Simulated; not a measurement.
CuI under changes of volume

One of the cells (27.401 Å³/atom); the others are scaled copies at fixed shape and fractional positions:

```
I Cu
1.0
     4.09020    0.00000    0.00000
     0.00000    4.09020    0.00000
     0.00000    0.00000    6.55146
I Cu
2 2
Direct
  0.00000 0.50000 0.74303
  0.50000 0.00000 0.25697
  0.00000 0.00000 0.00000
  0.50000 0.50000 0.00000
```

Measurements of this composition are mostly on another form, of space group No. 216.

* Program: an electronic-structure code
* Functional: r2SCAN
* Potentials or basis: all-electron LAPW, scalar-relativistic
* Basis error allowed: 0.002 eV/atom
* k mesh: 7 × 7 × 4
* Occupations: fermi-dirac, width 0.05 eV
* Spin: no spin polarisation

```tsv
volume (Å³/atom)	energy over the lowest point (meV/atom)	pressure (GPa)	gap on the mesh (eV)	largest force (eV/Å)
25.757	17.72	3.5	2.22	0.583
26.305	7.99	2.3	2.18	0.369
26.853	2.23	1.2	2.13	0.173
27.401	0.00	0.2	2.09	0.006
27.949	0.86	-0.7	2.05	0.169
28.497	4.47	-1.4	2.01	0.319
29.045	?	?	?	?
```

Q: What does the run at 29.045 Å³/atom give?

A: Energy over the lowest point 10.54 meV/atom; pressure -2.1 GPa; gap on the mesh 1.97 eV; largest force 0.456 eV/Å.

Worked out: A Birch-Murnaghan fit of order 3 (a polynomial in V^(-2/3)) to the other rows has its minimum at 27.51 Å³/atom with B0 = V·E''(V) = 44 GPa and B' = 5.2 at fixed shape and positions, which overstates the stiffness. It gives 10.50 meV/atom at 29.045 Å³/atom, against the run's 10.54, and -dE/dV = -2.1 GPa, against -2.1. A straight line through the other rows of the gap, of slope -2.09 eV per unit of ln V (its deformation potential), extrapolates to 1.97 eV, against the run's 1.97.

Energies are extrapolated to zero smearing.

Cost: 7 timed runs behind this (r2SCAN single point; inputs of 4 atoms) took 13 to 18 s of wall time each (median 15 s), on 2 threads of Intel Xeon 6975P-C (Granite Rapids). Launch command: `dft run input.yaml --threads 2 --pin off --max-ram 6144MiB --backend cpu --events-out ev --progress --plain --runs-dir out`. The hosts were shared, and the program was a development build.
